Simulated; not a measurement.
**CH₆B₂S: one molecule under many settings**

Aim: run CH₆B₂S under a spread of inputs, and see what each costs and gives.

Method: the settings change from run to run; program: unnamed code, Gaussian basis.

**1. The molecule**

The structure was relaxed beforehand with PBE0-D4 in a triple-zeta def2 set.

10 atoms, charge 0, spin multiplicity 1.

Atoms are counted from 1 here; the program's logs count them from 0.

Bond lengths: B1–B2 1.666 Å, B1–H5 1.205 Å, B1–H6 1.201 Å, B2–C3 1.573 Å, B2–S4 2.072 Å, B2–H7 1.200 Å, C3–S4 1.833 Å, C3–H8 1.086 Å, C3–H9 1.087 Å, S4–H10 1.343 Å. Angles: B2–B1–H5 123.6°, B2–B1–H6 121.1°, H5–B1–H6 115.1°, B1–B2–C3 117.5°, B1–B2–S4 114.3°, B1–B2–H7 125.2°, C3–B2–S4 58.5°, C3–B2–H7 115.4°, S4–B2–H7 104.5°, B2–C3–S4 74.5°, B2–C3–H8 122.5°, B2–C3–H9 120.3°, S4–C3–H8 110.7°, S4–C3–H9 108.3°, H8–C3–H9 112.1°, B2–S4–C3 47.0°, B2–S4–H10 97.4°, C3–S4–H10 97.5°.

**2. r2SCANh/cc-pVTZ**

Options: coordinates scaled by 0.96, finite nuclei, D3(BJ) dispersion, the search for lower states set to off.

Contents of in.yaml:

```yaml
crystal:
  periodic: [false, false, false]
  atoms:
    - {symbol: B, position_ang: [-1.014448, 1.145699, 0.023355]}
    - {symbol: B, position_ang: [0.425530, 0.508701, 0.305502]}
    - {symbol: C, position_ang: [0.501687, -0.987605, 0.496567]}
    - {symbol: S, position_ang: [1.086343, -0.692501, -1.136302]}
    - {symbol: H, position_ang: [-1.670487, 0.867419, -0.887568]}
    - {symbol: H, position_ang: [-1.503991, 1.868481, 0.777128]}
    - {symbol: H, position_ang: [1.357667, 1.097003, 0.640420]}
    - {symbol: H, position_ang: [-0.343615, -1.597287, 0.480603]}
    - {symbol: H, position_ang: [1.278003, -1.407727, 1.052289]}
    - {symbol: H, position_ang: [-0.036720, -0.851333, -1.749112]}
basis:
  gaussian: {orbitals: cc-pVTZ, nuclear_model: gaussian}
hamiltonian: {xc: {name: r2SCANh}, dispersion: d3bj}
scf: {lower_state_search: off}
output: {forces: true}
```

The run is started by

```bash
$ dft run in.yaml --threads 2 --pin off --events-out ev --progress --plain --max-ram 4352MiB
```

Log, shortened:

```text
Warning: the engine holds no damping parameters fitted to this dispersion correction and functional, so the run takes those fitted to r2scanh beside the three-body term, which d3bj leaves out (hamiltonian.dispersion, under Limitations)
Functional definition: r2SCANh
  name "r2SCANh"
  cite "Bursch, Neugebauer, Ehlert & Grimme, J. Chem. Phys. 156, 134105 (2022) doi:10.1063/5.0086040"
  cite "Furness, Kaplan, Ning, Perdew & Sun, J. Phys. Chem. Lett. 11, 8208 (2020) doi:10.1021/acs.jpclett.0c02405"
  cite "Furness, Kaplan, Ning, Perdew & Sun, J. Phys. Chem. Lett. 11, 9248 (2020) doi:10.1021/acs.jpclett.0c03077"
  parent r2scan
[...]
1216 factors; their error is unknown
[...]
mean field -13319.77855599 eV, -489.4928334623 hartree, gradient 2.5e-6 eV, S^2 0.000000; 0 other end points of the search recorded, 0 dependent functions left out
[...]
reference -13319.77856689 eV, -489.4928338630 hartree; 19, 19 occupied and 189, 189 virtual orbitals, 1216 factors
Total energy: -13319.83922436 eV, -489.4950629839 hartree
Atom 0 at    -1.014448     1.145699     0.023355 Å, force    -0.087137     0.163338    -0.028047 eV/Å
Atom 1 at     0.425530     0.508701     0.305502 Å, force     0.097324     0.978656    -0.046996 eV/Å
Atom 2 at     0.501687    -0.987605     0.496567 Å, force    -0.224373    -0.516529     0.714006 eV/Å
Atom 3 at     1.086343    -0.692501    -1.136302 Å, force     2.064701     0.133253    -1.052670 eV/Å
Atom 4 at    -1.670487     0.867419    -0.887568 Å, force    -0.686884    -0.297772    -0.899562 eV/Å
Atom 5 at    -1.503991     1.868481     0.777128 Å, force    -0.518344     0.738826     0.760962 eV/Å
Atom 6 at     1.357667     1.097003     0.640420 Å, force     0.919716     0.621300     0.404977 eV/Å
Atom 7 at    -0.343615    -1.597287     0.480603 Å, force    -1.308559    -0.955719     0.065733 eV/Å
Atom 8 at     1.278003    -1.407727     1.052289 Å, force     1.129924    -0.654483     0.947310 eV/Å
Atom 9 at    -0.036720    -0.851333    -1.749112 Å, force    -1.386367    -0.210870    -0.865714 eV/Å
Dipole moment:     0.019712    -0.452037    -0.164794 e Å
Checks for a lower state left out: stability, starts, cluster_reference, orbital_swaps, neighbouring_geometries, increment
```

It took 11 s on 2 threads of Arm Neoverse N1, shared host; peak memory 0.48 GiB.

Largest force 2.321 eV/Å, dipole 2.31 D.

**3. BLYP/6-31++G****

Options: coordinates scaled by 0.92, a grid of angular degree 47, D3(BJ) with three-body dispersion, high accuracy.

Contents of in.yaml:

```yaml
crystal:
  periodic: [false, false, false]
  atoms:
    - {symbol: B, position_ang: [-0.972179, 1.097962, 0.022382]}
    - {symbol: B, position_ang: [0.407799, 0.487505, 0.292773]}
    - {symbol: C, position_ang: [0.480783, -0.946454, 0.475877]}
    - {symbol: S, position_ang: [1.041078, -0.663647, -1.088956]}
    - {symbol: H, position_ang: [-1.600883, 0.831276, -0.850586]}
    - {symbol: H, position_ang: [-1.441324, 1.790628, 0.744748]}
    - {symbol: H, position_ang: [1.301098, 1.051294, 0.613735]}
    - {symbol: H, position_ang: [-0.329297, -1.530733, 0.460578]}
    - {symbol: H, position_ang: [1.224753, -1.349072, 1.008443]}
    - {symbol: H, position_ang: [-0.035190, -0.815861, -1.676233]}
basis:
  gaussian: {orbitals: "6-31++G**", final_grid: {core_spheres: 20, valence_spheres: 16, degree: 47}}
hamiltonian: {xc: {name: BLYP}, dispersion: d3bjatm}
accuracy: high
output: {forces: true}
```

Launched as before.

Log, shortened:

```text
Functional definition: BLYP
  name "BLYP"
  cite "Becke, Phys. Rev. A 38, 3098 (1988) doi:10.1103/PhysRevA.38.3098"
  cite "Lee, Yang & Parr, Phys. Rev. B 37, 785 (1988) doi:10.1103/PhysRevB.37.785"
[...]
2481 factors; integrals over basis functions are off by at most 4.0e-9 eV
[...]
mean field -13317.13819601 eV, -489.3958020228 hartree, gradient 9.7e-8 eV, S^2 0.000000; 0 other end points of the search recorded, 0 dependent functions left out
[...]
reference -13317.13825230 eV, -489.3958040914 hartree; 19, 19 occupied and 97, 97 virtual orbitals, 2481 factors
Total energy: -13317.62111873 eV, -489.4135491054 hartree
Atom 0 at    -0.972179     1.097962     0.022382 Å, force    -0.244420     0.441493    -0.078337 eV/Å
Atom 1 at     0.407799     0.487505     0.292773 Å, force     0.200756     2.550944     0.195347 eV/Å
Atom 2 at     0.480783    -0.946454     0.475877 Å, force    -0.627168    -1.141062     1.851482 eV/Å
Atom 3 at     1.041078    -0.663647    -1.088956 Å, force     5.413616     0.225612    -3.159306 eV/Å
Atom 4 at    -1.600883     0.831276    -0.850586 Å, force    -1.741770    -0.749262    -2.279709 eV/Å
Atom 5 at    -1.441324     1.790628     0.744748 Å, force    -1.293147     1.870252     1.916074 eV/Å
Atom 6 at     1.301098     1.051294     0.613735 Å, force     2.297811     1.595993     1.028911 eV/Å
Atom 7 at    -0.329297    -1.530733     0.460578 Å, force    -3.451152    -2.525809     0.227048 eV/Å
Atom 8 at     1.224753    -1.349072     1.008443 Å, force     2.968212    -1.709727     2.538874 eV/Å
Atom 9 at    -0.035190    -0.815861    -1.676233 Å, force    -3.522737    -0.558433    -2.240384 eV/Å
Dipole moment:     0.036504    -0.474817    -0.181549 e Å
```

Run time: 13 s. Hardware: 2 threads of Arm Neoverse N1, shared host; peak memory 0.34 GiB.

Largest force 6.272 eV/Å, dipole 2.45 D.

**4. r2SCAN0/def2-mTZVP**

Contents of in.yaml:

```yaml
crystal:
  periodic: [false, false, false]
  atoms:
    - {symbol: B, position_ang: [-1.056716, 1.193437, 0.024328]}
    - {symbol: B, position_ang: [0.443260, 0.529897, 0.318231]}
    - {symbol: C, position_ang: [0.522591, -1.028755, 0.517257]}
    - {symbol: S, position_ang: [1.131607, -0.721356, -1.183648]}
    - {symbol: H, position_ang: [-1.740091, 0.903561, -0.924550]}
    - {symbol: H, position_ang: [-1.566657, 1.946334, 0.809508]}
    - {symbol: H, position_ang: [1.414237, 1.142711, 0.667104]}
    - {symbol: H, position_ang: [-0.357932, -1.663841, 0.500628]}
    - {symbol: H, position_ang: [1.331253, -1.466383, 1.096134]}
    - {symbol: H, position_ang: [-0.038250, -0.886805, -1.821992]}
basis:
  gaussian: {orbitals: def2-mTZVP}
hamiltonian: {xc: {name: r2SCAN0}}
```

Launched as before.

Log, shortened:

```text
Functional definition: r2SCAN0
  name "r2SCAN0"
  cite "Bursch, Neugebauer, Ehlert & Grimme, J. Chem. Phys. 156, 134105 (2022) doi:10.1063/5.0086040"
  cite "Furness, Kaplan, Ning, Perdew & Sun, J. Phys. Chem. Lett. 11, 8208 (2020) doi:10.1021/acs.jpclett.0c02405"
  cite "Furness, Kaplan, Ning, Perdew & Sun, J. Phys. Chem. Lett. 11, 9248 (2020) doi:10.1021/acs.jpclett.0c03077"
  parent r2scan
[...]
1025 factors; their error is unknown
[...]
mean field -13319.31896394 eV, -489.4759437660 hartree, gradient 5.8e-5 eV, S^2 0.000000; 0 other end points of the search recorded, 0 dependent functions left out
reference -13319.31897493 eV, -489.4759441699 hartree; 19, 19 occupied and 78, 78 virtual orbitals, 1025 factors
Total energy: -13319.31897493 eV, -489.4759441699 hartree
```

Wall time 4.3 s (2 threads of Arm Neoverse N1, shared host).

**5. B97M-V/aug-cc-pVTZ**

in.yaml: that of step 4 with these lines changed.

```diff
@@ -14,3 +14,3 @@
 basis:
-  gaussian: {orbitals: def2-mTZVP}
-hamiltonian: {xc: {name: r2SCAN0}}
+  gaussian: {orbitals: aug-cc-pVTZ}
+hamiltonian: {xc: {name: B97M-V}}
```

Same command.

Log, shortened:

```text
Functional definition: B97M-V
  name "B97M-V"
  cite "Mardirossian & Head-Gordon, J. Chem. Phys. 142, 074111 (2015) doi:10.1063/1.4907719"
  cite "Becke, J. Chem. Phys. 107, 8554 (1997) doi:10.1063/1.475007"
  cite "Vydrov & Van Voorhis, J. Chem. Phys. 133, 244103 (2010) doi:10.1063/1.3521275"
  # Of w^i u^j: cxij and so on, Table III.
[...]
  gx(w, u) = cx00 + cx01*u + cx02*u^2 + (cx10 + cx11*u)*w
  gss(w, u) = css00 + css02*u^2 + css10*w + (css32*w^3 + css42*w^4)*u^2
  gos(w, u) = cos00 + cos01*u + cos03*u^3 + cos10*w + cos32*w^3*u^2
[...]
      + integral(e_c_pw_mod_opposite_spin*gos(b97_w_opposite, b97_u_opposite)) + vv10(b, c)
1388 factors; their error is unknown
[...]
mean field -13320.68171499 eV, -489.5260239435 hartree, gradient 2.6e-5 eV, S^2 0.000000; 0 other end points of the search recorded, 0 dependent functions left out
reference -13320.68181861 eV, -489.5260277515 hartree; 19, 19 occupied and 307, 307 virtual orbitals, 1388 factors
Total energy: -13320.68181861 eV, -489.5260277515 hartree
```

Run time: 39 s. Hardware: 2 threads of Arm Neoverse N1, shared host; peak memory 0.56 GiB.

**6. rPW86-PBE/6-31G***

Options: atoms shaken by 0.08 Å, D3(BJ) with three-body dispersion, high accuracy.

Contents of in.yaml:

```yaml
crystal:
  periodic: [false, false, false]
  atoms:
    - {symbol: B, position_ang: [-1.023724, 1.232648, 0.065690]}
    - {symbol: B, position_ang: [0.480772, 0.407171, 0.299409]}
    - {symbol: C, position_ang: [0.559019, -1.035540, 0.481761]}
    - {symbol: S, position_ang: [1.085348, -0.772160, -1.141810]}
    - {symbol: H, position_ang: [-1.796694, 0.773924, -0.941884]}
    - {symbol: H, position_ang: [-1.611428, 2.004505, 0.934419]}
    - {symbol: H, position_ang: [1.454869, 1.303865, 0.650576]}
    - {symbol: H, position_ang: [-0.298287, -1.615804, 0.542493]}
    - {symbol: H, position_ang: [1.350365, -1.461929, 1.123688]}
    - {symbol: H, position_ang: [-0.168756, -0.946852, -1.857845]}
basis:
  gaussian: {orbitals: "6-31G*"}
hamiltonian: {xc: {name: rPW86-PBE}, dispersion: d3bjatm}
accuracy: high
output: {forces: true}
```

Launched as before.

Log, shortened:

```text
Functional definition: rPW86-PBE
  name "rPW86-PBE"
  cite "Murray, Lee & Langreth, J. Chem. Theory Comput. 5, 2754 (2009) doi:10.1021/ct900365q"
  cite "Perdew, Burke & Ernzerhof, Phys. Rev. Lett. 77, 3865 (1996) doi:10.1103/PhysRevLett.77.3865"
  parent pbe
[...]
1789 factors; integrals over basis functions are off by at most 3.8e-9 eV
[...]
mean field -13335.45122884 eV, -490.0687935663 hartree, gradient 1.6e-8 eV, S^2 0.000000; 0 other end points of the search recorded, 0 dependent functions left out
[...]
reference -13335.45123973 eV, -490.0687939665 hartree; 19, 19 occupied and 57, 57 virtual orbitals, 1789 factors
Total energy: -13335.66800537 eV, -490.0767599569 hartree
Atom 0 at    -1.023724     1.232648     0.065690 Å, force    -1.418240    -1.152129    -0.124051 eV/Å
Atom 1 at     0.480772     0.407171     0.299409 Å, force     0.179346     6.761952     0.577208 eV/Å
Atom 2 at     0.559019    -1.035540     0.481761 Å, force     1.266646    -2.552661     3.326225 eV/Å
Atom 3 at     1.085348    -0.772160    -1.141810 Å, force    -0.155586    -0.077350    -4.011157 eV/Å
Atom 4 at    -1.796694     0.773924    -0.941884 Å, force     0.990685     1.012969     1.362221 eV/Å
Atom 5 at    -1.611428     2.004505     0.934419 Å, force     0.905179    -0.822209    -1.322270 eV/Å
Atom 6 at     1.454869     1.303865     0.650576 Å, force    -1.214262    -1.892268    -0.532350 eV/Å
Atom 7 at    -0.298287    -1.615804     0.542493 Å, force    -1.912945    -1.337273     0.164516 eV/Å
Atom 8 at     1.350365    -1.461929     1.123688 Å, force    -0.031433    -0.071707    -0.303549 eV/Å
Atom 9 at    -0.168756    -0.946852    -1.857845 Å, force     1.390609     0.130677     0.863208 eV/Å
Dipole moment:     0.035059    -0.517411    -0.182049 e Å
```

Run time: 17 s. Hardware: 2 threads of Arm Neoverse N1, shared host; peak memory 0.31 GiB.

Largest force 6.789 eV/Å, dipole 2.64 D.

(Part 1 of 2 ends here.)
